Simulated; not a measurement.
**MoS2 (R3m): one cell, many starting occupations**

DFT+U has many self-consistent solutions. How far apart do the states of MoS2 (R3m) lie when only the starting occupations change? Cell and atoms stay fixed.

Program: an electronic-structure code. Level of theory: DFT PBE+U (U_eff = 6 eV on Mo d), plane waves, PAW. These are calculated values, not measurements.

7 further runs of the same task are left out: 7 that didn't finish.

## (1) Starting point

The structure is trigonal, space group R3m (No. 160). The conventional cell has a = 3.163 Å, b = 3.163 Å, c = 18.370 Å, α = 90.00°, β = 90.00°, γ = 120.00°. Around Mo (site symmetry 3m) lie 6 S at 2.36 Å. S (site symmetry 3m) has 3 Mo at 2.36 Å in its first shell of neighbours.

Structure file:

```
CELL_PARAMETERS angstrom
1.58150 0.91308 6.12333
-1.58150 0.91308 6.12333
0.00000 -3.65232 12.24666
ATOMIC_POSITIONS crystal
Mo 0.00000 0.00000 0.00000
S 0.74840 0.74840 0.37420
S 0.58490 0.58490 0.29245
Mo 0.00000 0.00000 0.50000
S 0.74840 0.74840 0.87420
S 0.58490 0.58490 0.79245
```

Magnetic order typed: antiferromagnetic, doubled cell 0 0 1/2.

The runs: from atoms, symmetry kept, no search; random orbitals: single harmonics, first filling; random orbitals: drawn by pairs, first filling; from atoms, default search.

## (2) From atoms, symmetry kept, no search

input.yaml reads:

```yaml
crystal:
  lattice:
    - [1.58149989, 0.91307939, 6.12332821]
    - [-1.58149989, 0.91307939, 6.12332821]
    - [0.0, -3.65231756, 12.24665642]
  atoms:
    - { symbol: Mo, position: [0.0, 0.0, 0.0], spin: 2.0, spin_axis: [0.57735, 0.57735, 0.57735] }
    - { symbol: S, position: [0.7484, 0.7484, 0.3742] }
    - { symbol: S, position: [0.5849, 0.5849, 0.29245] }
    - { symbol: Mo, position: [0.0, 0.0, 0.5], spin: 2.0, spin_axis: [-0.57735, -0.57735, -0.57735] }
    - { symbol: S, position: [0.7484, 0.7484, 0.8742] }
    - { symbol: S, position: [0.5849, 0.5849, 0.79245] }
basis:
  ecutwfc: 420
  ecutrho_ratio: 4
kpoints:
  mp_grid: { grid: [7, 7, 4] }
hamiltonian:
  xc: pbe
  hubbard:
    sites: [{ site: 0, l: d, u_eff: 6.0 }, { site: 3, l: d, u_eff: 6.0 }]
scf:
  occupations: { method: gaussian, width: 0.05 }
  lower_state_search: "off"
  max_iter: 150
output:
  forces: true
  stress: true
  eigenvalues: true
  populations: true
  hubbard: { sites: [{ site: 0, l: d }, { site: 3, l: d }] }
magnetization:
  noncollinear: true
  spin_orbit: true
```

This run includes spin–orbit coupling.

On the command line:

```console
> dft run input.yaml --threads 8 --pin off --max-ram 12288MiB --backend cpu --events-out ev --progress --plain --runs-dir out
```

The program printed:

```text
Warning: output.stress: scf.convergence.dr2_threshold = 1e-7 eV (the SCF's general default) is looser than the 6e-10 eV advised for a printed stress (1e-10 eV for each atom of the cell: 6). What an SCF threshold leaves in a stress goes as its square root, and in the free energy as the threshold itself, and one threshold admits the most on a small cell: of the crystals measured, under no hybrid functional and no lock of the moments, on runs that ended without the residual-converged pass, on stresses that held no estimate of that error, the worst erred by over 100 MPa in a component at 1e-7 eV an atom and by under 5 at 1e-10. Set scf.convergence.dr2_threshold to 6e-10 eV or tighter. The threshold is an SCF's pass mark: one that does not reach it within its budget of iterations ends unconverged, or closes short of it on a stop that the run arms, and scf.convergence.dr2_threshold's page says what that costs each kind of run
Warning: RAYON_NUM_THREADS=8 ignored (pool sized by the plan → 8); use --threads N
basis.fft_grid_basis auto: the FFT boxes are laid along the combinations [[1, -1, 0], [0, 1, 0], [-1, -1, 1]] of the cell's own vectors, 3.163, 6.390 and 5.478 Å long. The dense box has 24×45×40 points. Along the cell's own vectors, as sized, it would have 45×45×90, 4.22 times as many. basis.fft_grid_basis: typed keeps the cell's own vectors: state it where this run's energies or levels are differenced outside the engine with another run's, or held beside a run that keeps those vectors.
Mo: projections on atomic orbitals take those of the free atom [Ar 3d10] 4s2 4p6 4d5 5s1, of charge +0.00 (hamiltonian.pseudopotentials.projection_atoms); the dataset's partial waves leave at most 3.4e-8 of an orbital's norm unspanned inside its sphere
S: projections on atomic orbitals take those of the free atom [Ne] 3s2 3p4, of charge +0.00 (hamiltonian.pseudopotentials.projection_atoms); the dataset's partial waves leave at most 1.5e-11 of an orbital's norm unspanned inside its sphere
Engine: dft, aarch64-unknown-linux-gnu
Pseudopotentials: kind: paw_fr
Pseudopotential: Mo, paw_fr, valence charge 14, recommended cutoff 420 eV (normal), Mo.paw#standard-fr
Pseudopotential: S, paw_fr, valence charge 6, recommended cutoff 420 eV (normal), S.paw#standard-fr
Functional definition: PBE
  parameter kappa = 0.804
  parameter beta = 0.06672455060314922
  exchange = pbe_x(kappa = kappa, mu = beta*pi^2/3)
  correlation = pbe_c(beta = beta)
Crystal: 6 atoms, lattice volume = 106.108 Å³
Basis set: ecut = 420 eV, 2045 PW (Γ), FFT grids on a1−a2, a2, −a1−a2+a3, exchange–correlation on 48×90×80 points (8 copies of the dense FFT grid, shifted against one another)
Bands: 64, of which v1, the nominal top of the filled ones, is band 52 counted from 1 (51 counted from 0)
Symmetry: 1 space group operations + 1 with time reversal
Magnetic group: BNS 1.3 (UNI 3), of the structure as read, at distance tolerance 4.7e-5 Å
k-points: 99 of 196 (time reversal used)
Projection manifold: j_resolved (fully-relativistic pseudo-atomic orbitals)
Non-local potential: Mo, projectors of the file, l = 0: 3, l = 1: 4, l = 2: 4, l = 3: 2
Non-local potential: S, projectors of the file, l = 0: 2, l = 1: 4, l = 2: 4
PAW form: soft (Blöchl's): semilocal exchange-correlation on the pseudo side does not see the compensation charge
PAW one-centre angular grid: Mo, 590 points (default); XC on 64 Gauss nodes
PAW one-centre angular grid: S, 110 points (default); XC on 64 Gauss nodes
Initial density: superposition of atomic densities (chi_scale 0.1, normalization cell)
Starting moments: Σ|m| = 4 μB on 2 of 6 sites
Initial wavefunctions: pseudopotential atomic-orbital guess
Functional: x = pbe(κ = 0.804, μ = 0.2195149727645171), c = pbe(β = 0.06672455060314922)
SCF iter   1: F=—  HF=-13514.558415 eV  |F-HF|=—  |Δ(HF+E_count)|=         —  Δρ=8.27e-2  dr2=1.07e1  dr2_m=1.08e0  ethr=3.10e-3  |M|=3.85e-16 ∫|m|=3.28e0 μB  |m|>n=0.0e0 m-floor=0.0e0 τ_xc=1.6e-15 mc-row=0.0e0  β_m=0.30  ⟨swp⟩=6.1  Hψ=29070  notcnv=0  defer=7
preconditioner: auto → Resta (q_TF=auto, 2.423 Å⁻¹)  ε∞=7.0  [insulator: Δε(μ)=0.347 eV  Ē_g=8.867 eV  σ=0.050 eV  W_gap=1.00  n_scr=28 (ndim 8)  ℏωp=21.6 eV  f_vac=0.003  D(μ)=0.00/eV (n_scr^D=0)  ε∞_Penn≈7.0]
spin=Noncollinear: Resta preconditioning applied to the charge; magnetization (m_x, m_y, m_z) channels mix plain (no charge-response kernel on spin).
SCF iter   2: F=—  HF=-13512.994338 eV  |F-HF|=—  |Δ(HF+E_count)|=    1.56e0  Δρ=4.37e-2  dr2=2.28e0  dr2_m=4.89e-1  ethr=3.10e-3  |M|=3.06e-16 ∫|m|=3.41e0 μB  |m|>n=0.0e0 m-floor=0.0e0 τ_xc=7.8e-4 mc-row=0.0e0  β_m=0.30  ⟨swp⟩=3.0  Hψ=12547  notcnv=0  defer=496
SCF iter   3: F=—  HF=-13512.742497 eV  |F-HF|=—  |Δ(HF+E_count)|=   2.52e-1  Δρ=1.87e-2  dr2=5.53e-1  dr2_m=2.26e-1  ethr=3.10e-3  |M|=1.39e-16 ∫|m|=3.47e0 μB  |m|>n=0.0e0 m-floor=0.0e0 τ_xc=1.5e-3 mc-row=0.0e0  β_m=0.30  ⟨swp⟩=3.0  Hψ=9920  notcnv=0  defer=496
SCF iter   4: F=—  HF=-13512.888658 eV  |F-HF|=—  |Δ(HF+E_count)|=   1.46e-1  Δρ=1.52e-2  dr2=4.69e-1  dr2_m=1.45e-1  ethr=1.06e-3  |M|=2.51e-16 ∫|m|=3.38e0 μB  |m|>n=0.0e0 m-floor=0.0e0 τ_xc=2.1e-3 mc-row=0.0e0  β_m=0.30  ⟨swp⟩=3.0  Hψ=10825  notcnv=0  defer=534
SCF iter   5: F=—  HF=-13512.901332 eV  |F-HF|=—  |Δ(HF+E_count)|=   1.27e-2  Δρ=9.95e-3  dr2=3.19e-2  dr2_m=7.23e-2  ethr=9.02e-4  |M|=1.31e-16 ∫|m|=3.38e0 μB  |m|>n=0.0e0 m-floor=0.0e0 τ_xc=2.7e-3 mc-row=0.0e0  β_m=1.00  ⟨swp⟩=3.0  Hψ=9558  notcnv=0  defer=534
SCF iter   6: F=—  HF=-13512.986140 eV  |F-HF|=—  |Δ(HF+E_count)|=   8.48e-2  Δρ=2.59e-3  dr2=1.12e-2  dr2_m=1.76e-3  ethr=6.14e-5  |M|=2.96e-16 ∫|m|=3.36e0 μB  |m|>n=0.0e0 m-floor=0.0e0 τ_xc=4.6e-3 mc-row=0.0e0  β_m=0.30  ⟨swp⟩=2.8  Hψ=12309  notcnv=0  defer=536
SCF iter   7: F=—  HF=-13513.013312 eV  |F-HF|=—  |Δ(HF+E_count)|=   2.72e-2  Δρ=1.57e-3  dr2=1.72e-3  dr2_m=1.81e-3  ethr=2.15e-5  |M|=4.04e-16 ∫|m|=3.33e0 μB  |m|>n=0.0e0 m-floor=0.0e0 τ_xc=4.8e-3 mc-row=0.0e0  β_m=0.30  ⟨swp⟩=2.1  Hψ=9975  notcnv=0  defer=556
Mixer restart at iter 7: flushing history
spin-set hold released at iteration 7 (site moments contracting): the magnetisation degrees of freedom join the quasi-Newton model from the next iteration; the mixer history was flushed
SCF iter   8: F=—  HF=-13513.033597 eV  |F-HF|=—  |Δ(HF+E_count)|=   2.03e-2  Δρ=1.67e-3  dr2=1.21e-3  dr2_m=2.02e-3  ethr=3.31e-6  |M|=2.73e-16 ∫|m|=3.28e0 μB  |m|>n=0.0e0 m-floor=0.0e0 τ_xc=5.0e-3 mc-row=0.0e0  β_m=0.52  ⟨swp⟩=2.0  Hψ=9209  notcnv=0  defer=570
SCF iter   9: F=—  HF=-13513.076975 eV  |F-HF|=—  |Δ(HF+E_count)|=   4.34e-2  Δρ=1.47e-3  dr2=2.01e-4  dr2_m=1.57e-3  ethr=2.34e-6  |M|=6.24e-17 ∫|m|=3.11e0 μB  |m|>n=0.0e0 m-floor=0.0e0 τ_xc=6.2e-3 mc-row=0.0e0  β_m=0.82  ⟨swp⟩=3.5  Hψ=15328  notcnv=0  defer=564
[... 10 lines left out ...]
SCF iter  20: F=—  HF=-13513.090284 eV  |F-HF|=—  |Δ(HF+E_count)|=   9.05e-6  Δρ=1.51e-5  dr2=1.86e-8  dr2_m=9.25e-8  ethr=1.92e-10  |M|=3.44e-16 ∫|m|=2.84e0 μB  |m|>n=0.0e0 m-floor=0.0e0 τ_xc=1.3e-2 mc-row=0.0e0  β_m=1.00  ⟨swp⟩=8.9  Hψ=53631  notcnv=0
SCF iter  21: F=—  HF=-13513.090288 eV  |F-HF|=—  |Δ(HF+E_count)|=   3.23e-6  Δρ=9.69e-6  dr2=4.30e-8  dr2_m=3.86e-8  ethr=3.58e-11  |M|=1.82e-16 ∫|m|=2.84e0 μB  |m|>n=0.0e0 m-floor=0.0e0 τ_xc=1.2e-2 mc-row=0.0e0  β_m=1.00  ⟨swp⟩=10.1  Hψ=37199  notcnv=0
SCF iter  22: F=—  HF=-13513.090292 eV  |F-HF|=—  |Δ(HF+E_count)|=   3.85e-6  Δρ=7.78e-6  dr2=2.01e-8  dr2_m=2.32e-8  ethr=3.58e-11  |M|=1.77e-16 ∫|m|=2.84e0 μB  |m|>n=0.0e0 m-floor=0.0e0 τ_xc=1.2e-2 mc-row=0.0e0  β_m=1.00  ⟨swp⟩=11.8  Hψ=40915  notcnv=0
SCF iter  23: F=—  HF=-13513.090294 eV  |F-HF|=—  |Δ(HF+E_count)|=   2.83e-6  Δρ=2.99e-6  dr2=2.19e-9  dr2_m=3.57e-9  ethr=3.58e-11  |M|=7.87e-17 ∫|m|=2.84e0 μB  |m|>n=0.0e0 m-floor=0.0e0 τ_xc=1.2e-2 mc-row=0.0e0  β_m=1.00  ⟨swp⟩=10.2  Hψ=38567  notcnv=0
SCF iter  24: F=—  HF=-13513.090296 eV  |F-HF|=—  |Δ(HF+E_count)|=   1.29e-6  Δρ=2.53e-6  dr2=1.53e-9  dr2_m=2.54e-9  ethr=4.22e-12  |M|=2.21e-16 ∫|m|=2.84e0 μB  |m|>n=0.0e0 m-floor=0.0e0 τ_xc=1.2e-2 mc-row=0.0e0  β_m=1.00  ⟨swp⟩=9.7  Hψ=34947  notcnv=0
SCF iter  25: F=—  HF=-13513.090297 eV  |F-HF|=—  |Δ(HF+E_count)|=   1.33e-6  Δρ=2.34e-6  dr2=1.69e-9  dr2_m=2.39e-9  ethr=2.95e-12  |M|=2.50e-17 ∫|m|=2.84e0 μB  |m|>n=0.0e0 m-floor=0.0e0 τ_xc=1.2e-2 mc-row=0.0e0  β_m=1.00  ⟨swp⟩=4.2  Hψ=38445  notcnv=0
SCF iter  26: F=—  HF=-13513.090298 eV  |F-HF|=—  |Δ(HF+E_count)|=   7.14e-7  Δρ=2.04e-6  dr2=6.40e-10  dr2_m=1.80e-9  ethr=2.95e-12  |M|=4.24e-17 ∫|m|=2.84e0 μB  |m|>n=0.0e0 m-floor=0.0e0 τ_xc=1.2e-2 mc-row=0.0e0  β_m=1.00  ⟨swp⟩=3.2  Hψ=35373  notcnv=0
SCF iter  27: F=—  HF=-13513.090300 eV  |F-HF|=—  |Δ(HF+E_count)|=   2.01e-6  Δρ=2.09e-6  dr2=3.03e-10  dr2_m=1.75e-9  ethr=1.23e-12  |M|=2.79e-16 ∫|m|=2.84e0 μB  |m|>n=0.0e0 m-floor=0.0e0 τ_xc=1.2e-2 mc-row=0.0e0  β_m=1.00  ⟨swp⟩=4.0  Hψ=41580  notcnv=0
SCF iter  28: F=—  HF=-13513.090310 eV  |F-HF|=—  |Δ(HF+E_count)|=   1.05e-5  Δρ=2.30e-6  dr2=3.48e-10  dr2_m=1.95e-9  ethr=1.00e-12  |M|=2.86e-16 ∫|m|=2.84e0 μB  |m|>n=0.0e0 m-floor=0.0e0 τ_xc=1.2e-2 mc-row=0.0e0  β_m=1.00  ⟨swp⟩=5.8  Hψ=48502  notcnv=0
SCF iter  29: F=-13513.090307 eV  HF=-13513.090307 eV  |F-HF|=7.88e-8  |Δ(HF+E_count)|=   3.16e-6  Δρ=2.10e-6  dr2=5.21e-10  dr2_m=1.58e-9  ethr=1.00e-12  |M|=2.34e-16 ∫|m|=2.84e0 μB  |m|>n=0.0e0 m-floor=0.0e0 τ_xc=1.2e-2 mc-row=0.0e0  ⟨swp⟩=11.0  Hψ=39517  notcnv=0
SCF 1 converged in 29 iterations: F = -13513.090307 eV  dr2 = 5.21e-10
SCF converged after 29 iterations
Magnetization: |M| = 0.0000 μB,  M = (-0.0000, -0.0000, +0.0000) μB
Absolute magnetization: 2.8425 μB (∫|m|, with the PAW one-centre terms)
Moment direction: turned by 0.6551 rad
  site 0: m = (+0.4586, +0.7233, -0.0050) μB, |m| = 0.8564 μB  (R = 0.98 Å)
  site 1: m = (+0.0355, +0.0558, -0.0002) μB, |m| = 0.0661 μB  (R = 0.98 Å)
  site 2: m = (+0.0360, +0.0567, -0.0006) μB, |m| = 0.0672 μB  (R = 0.98 Å)
  site 3: m = (-0.4586, -0.7233, +0.0050) μB, |m| = 0.8564 μB  (R = 0.98 Å)
  site 4: m = (-0.0355, -0.0558, +0.0002) μB, |m| = 0.0661 μB  (R = 0.98 Å)
  site 5: m = (-0.0360, -0.0567, +0.0006) μB, |m| = 0.0672 μB  (R = 0.98 Å)
Free energy (F): -13513.090307 eV
Harris-Foulkes:  -13513.090307 eV  (|F-HF|=7.88e-8)
Internal energy: -13513.090307 eV  (E = F + TS)
E sigma→0 (E₀):  -13513.090307 eV
Fermi energy:    11.169938 eV
--- Per-component energies (eV) ---
  E_band       = -311.767936
  E_kinetic    = 1323.794011
  E_local      = -4061.943573  (includes V_loc(G=0)·N_el)
  E_nonlocal   = 400.174872
  E_hartree    = 1576.799192
  E_xc         = -760.654097
  E_vxc        = -814.811671  (∫ρ·V_xc dr)
  E_hubbard    = 13.346566  (on-site DFT+U / exact-exchange correction)
  E_vhub       = -4.246218  (the Hubbard potential's part of the band-sum identity)
  E_paw        = -8806.492362  (= ΣΔE_a)
  E_vpaw       = -308.335206  (= ΣTr[D̂ρ^β])
  E_aug_tail   = 0.000075  (compensation charges beyond the density's cutoff)
  E_ewald      = -3198.114990
  E_smearing   = -0.000000  (= −TS)
  E_closure    = -0.000000  (closes the sum)
  Σ components = -13513.090307   (vs F -13513.090307, Δ=0.00e0)
--- Hubbard shell moments (per corrected site; Tr N, ν in electrons; μ in μ_B) ---
  shell 0: Tr N=5.1565  μ_S=(+0.6515, +1.0277, -0.0071)  μ_L=(-0.0088, -0.0083, +0.0003)  μ=(+0.6427, +1.0194, -0.0068)  ν=0.0532 along (+0.535, +0.845, -0.006)
  shell 1: Tr N=5.1565  μ_S=(-0.6515, -1.0277, +0.0071)  μ_L=(+0.0088, +0.0083, -0.0003)  μ=(-0.6427, -1.0194, +0.0068)  ν=0.0532 along (-0.535, -0.845, +0.006)
--- Forces (eV/Å), atoms counted from 1 ---
  atom   1  Mo    -0.00008426    -0.38093314     0.00027027
  atom   2  S      0.00003626     0.19327850     1.63497883
  atom   3  S      0.00004843     0.18766185    -1.63524759
  atom   4  Mo    -0.00008426    -0.38093314     0.00027027
  atom   5  S      0.00003626     0.19327850     1.63497883
  atom   6  S      0.00004843     0.18766185    -1.63524759
  max |Σ_I F_I| component: 1.44e-5 eV/Å
--- Stress (GPa, compression-positive) ---
       11.973127       0.000230      -0.000050
        0.000087      13.610740       0.016949
       -0.000045       0.016954      17.152030
  P = ⅓ Tr σ = 14.2453 GPa (142.453 kbar)
--- Band table (eV; the first three rows and the last of 99) ---
  k-point 0: bands = ["-50.6841", "-50.6841", "-49.9645", "-49.9645", "-26.3537", "-26.3537", "-26.1043", "-26.1043", "-24.0927", "-24.0927", "-23.8097", "-23.8097", "-23.4383", "-23.4383", "-23.2832", "-23.2832", "-4.1041", "-4.1041", "-2.2580", "-2.2580", "-2.1336", "-2.1336", "-1.7110", "-1.7110", "3.5702", "3.5702", "4.3160", "4.3160", "5.5211", "5.5211", "5.8740", "5.8740", "6.8509", "6.8509", "6.9452", "6.9452", "7.2416", "7.2416", "8.6206", "8.6206", "8.7476", "8.7476", "8.8731", "8.8731", "8.9902", "8.9902", "9.3347", "9.3347", "9.9577", "9.9577", "10.0660", "10.0660", "12.2731", "12.2731", "13.0672", "13.0672", "13.2075", "13.2075", "13.3075", "13.3075", "14.1733", "14.1733", "14.2638", "14.2638"]
  k-point 1: bands = ["-50.6856", "-50.6856", "-49.9618", "-49.9618", "-26.3452", "-26.3451", "-26.1094", "-26.1094", "-24.0861", "-24.0860", "-23.7979", "-23.7978", "-23.4533", "-23.4533", "-23.2951", "-23.2951", "-3.8633", "-3.8633", "-2.4929", "-2.4917", "-2.1899", "-2.1898", "-1.7979", "-1.7962", "3.8391", "3.8398", "4.4617", "4.4635", "5.8169", "5.8647", "6.1165", "6.1638", "6.7430", "6.7447", "7.0769", "7.0805", "7.1251", "7.1278", "8.0079", "8.0170", "8.3661", "8.3667", "8.6846", "8.6894", "9.0452", "9.0579", "9.1604", "9.1614", "9.9436", "9.9521", "10.1379", "10.1463", "12.2232", "12.2250", "12.4905", "12.4958", "13.2089", "13.2125", "13.6375", "13.6456", "13.7397", "13.7552", "14.0704", "14.0806"]
  k-point 2: bands = ["-50.6871", "-50.6871", "-49.9593", "-49.9593", "-26.3363", "-26.3362", "-26.1150", "-26.1149", "-24.0795", "-24.0795", "-23.7833", "-23.7833", "-23.4722", "-23.4721", "-23.3056", "-23.3056", "-3.2467", "-3.2463", "-3.2166", "-3.2164", "-2.0547", "-2.0541", "-1.9532", "-1.9524", "4.2282", "4.2293", "4.6363", "4.6364", "5.8574", "5.8679", "6.4803", "6.4991", "6.7979", "6.8229", "7.0067", "7.0284", "7.2629", "7.2651", "7.4729", "7.4760", "7.8672", "7.8685", "8.6574", "8.6691", "8.8784", "8.8811", "9.5523", "9.5622", "9.6327", "9.6482", "9.9012", "9.9078", "11.8511", "11.8675", "12.2114", "12.2118", "13.3775", "13.4348", "13.6590", "13.7021", "13.8689", "13.8819", "14.0906", "14.0993"]
  k-point 98: bands = ["-50.6628", "-50.6628", "-49.9446", "-49.9446", "-26.3924", "-26.3903", "-26.1892", "-26.1864", "-24.1643", "-24.1620", "-23.8809", "-23.8803", "-23.5525", "-23.5472", "-23.3176", "-23.3166", "-2.2104", "-2.2073", "-2.0768", "-2.0664", "-1.8271", "-1.8239", "-1.7716", "-1.7690", "4.1408", "4.1439", "4.5131", "4.5177", "5.3089", "5.3275", "5.4521", "5.4627", "5.6525", "5.6668", "6.1704", "6.1741", "6.9450", "6.9464", "7.1430", "7.1454", "8.3642", "8.3851", "8.5128", "8.5377", "8.8199", "8.8432", "9.1125", "9.1462", "9.2513", "9.3330", "9.6102", "9.7045", "12.1217", "12.1384", "12.9897", "13.0112", "13.2730", "13.3191", "13.7808", "13.8121", "14.2469", "14.2697", "14.6655", "14.6771"]
Occupation matrices written to <dir>
--- Löwdin populations: 6 sites ---
  site symbol       q [e]
     0     Mo     13.6548
     1      S      6.0696
     2      S      6.0727
     3     Mo     13.6548
     4      S      6.0696
     5      S      6.0727
  spilling = 0.007803 (of n_electrons = 52.000000)
--- Occupation matrices: 2 shells (run DFT+U table (all-electron-ortho-atomic); ε = 2.00e-2, under-converged) ---
  Mo0 d_4D: site group C3v (3m); on the run's cell Cs (m)
  Mo0 d_4D spinor Tr n = 5.1565  λ = 0.290 0.332 0.433 0.439 0.469 0.495 0.503 0.601 0.734 0.859  [z2 0.71 E1/2(0.85)/E1/2(1.00) | xy 1.00 E1/2(0.54)/E1/2(1.00) | 2× yz 0.50 E3/2(0.56)/E1/2(1.00) | x2-y2 0.65 E1/2(0.69)/E1/2(1.00) | 2× yz 0.50 E1/2(0.58)/E1/2(1.00) | x2-y2 0.82 E1/2(0.55)/E1/2(1.00) | xy 0.99 E3/2(0.58)/E1/2(1.00) | z2 0.82 E1/2(0.90)/E1/2(1.00)]
  Mo3 d_4D: site group C3v (3m); on the run's cell Cs (m)
  Mo3 d_4D spinor Tr n = 5.1565  λ = 0.290 0.332 0.433 0.439 0.469 0.495 0.503 0.601 0.734 0.859  [z2 0.71 E1/2(0.85)/E1/2(1.00) | xy 1.00 E1/2(0.54)/E1/2(1.00) | 2× yz 0.50 E3/2(0.56)/E1/2(1.00) | x2-y2 0.65 E1/2(0.69)/E1/2(1.00) | 2× yz 0.50 E1/2(0.58)/E1/2(1.00) | x2-y2 0.82 E1/2(0.55)/E1/2(1.00) | xy 0.99 E3/2(0.58)/E1/2(1.00) | z2 0.82 E1/2(0.90)/E1/2(1.00)]
  Tr n, λ and their labels are of the run-group-symmetrised matrices; stabiliser: 2 of 8 elements of G0×{1,Θ} (closed), max defect 7.2e-16 at τ = 4.8e-3
```

Wall time 4.5 min (8 threads of Arm Neoverse N1, shared host); peak memory 2.5 GiB.

End state: a gap on the mesh of 0.85 eV, pressure 14.2 GPa, moments in spheres Mo1 (0.46, 0.72, -0.01); Mo4 (-0.46, -0.72, 0.01) μB, largest force component 1.64 eV/Å, 1 symmetry operation imposed.

The shells' filling, with natural orbitals sorted by occupation:

```tsv
shell	channel	electrons	over 0.8	0.2 to 0.8	under 0.2
Mo 4d (atom 1)	both spins	5.16	1	9	0
```

Spin moments on the atoms, as numbers:

```tsv
atom	x (μB)	y (μB)	z (μB)
Mo1	0.46	0.72	-0.01
S2	0.04	0.06	0.00
S3	0.04	0.06	0.00
Mo4	-0.46	-0.72	0.01
S5	-0.04	-0.06	0.00
S6	-0.04	-0.06	0.00
```

(Part 1 of 4 ends here.)
